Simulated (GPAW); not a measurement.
## ZrSe: single point with PBE

ZrSe:

```
Zr Se
1.0
     3.57759    0.00000    0.00000
    -1.78879    3.09828    0.00000
     0.00000    0.00000    3.62877
Zr Se
1 1
Direct
  0.00000 0.00000 0.00000
  0.33333 0.66667 0.50000
```

The cell comes from a database or a generator and needn't be the stable form of this composition.

- Program: GPAW 26.7.0
- Task: single point
- Functional: PBE
- Potentials or basis: GPAW PAW data sets (gpaw-data 1.2.1)
- Cutoff: 600 eV
- Basis: pw
- k mesh: 9 × 9 × 7
- Occupations: fermi-dirac, width 0.05 eV
- Spin: no spin polarisation

The pressure is 0.0 GPa. The band gap on the k mesh is none (metal or under the smearing width).

Levels at points of the mesh, in eV from the Fermi level:
```tsv
k point	band 7	band 8	band 9	band 10	band 11	band 12
(0.00, 0.00, 0.00)	-3.29	-3.07	-2.53	1.71	1.71	1.84
```

It took 20 s on 1 thread of Arm Neoverse V2, with other jobs on the host, peak memory 0.16 GiB.
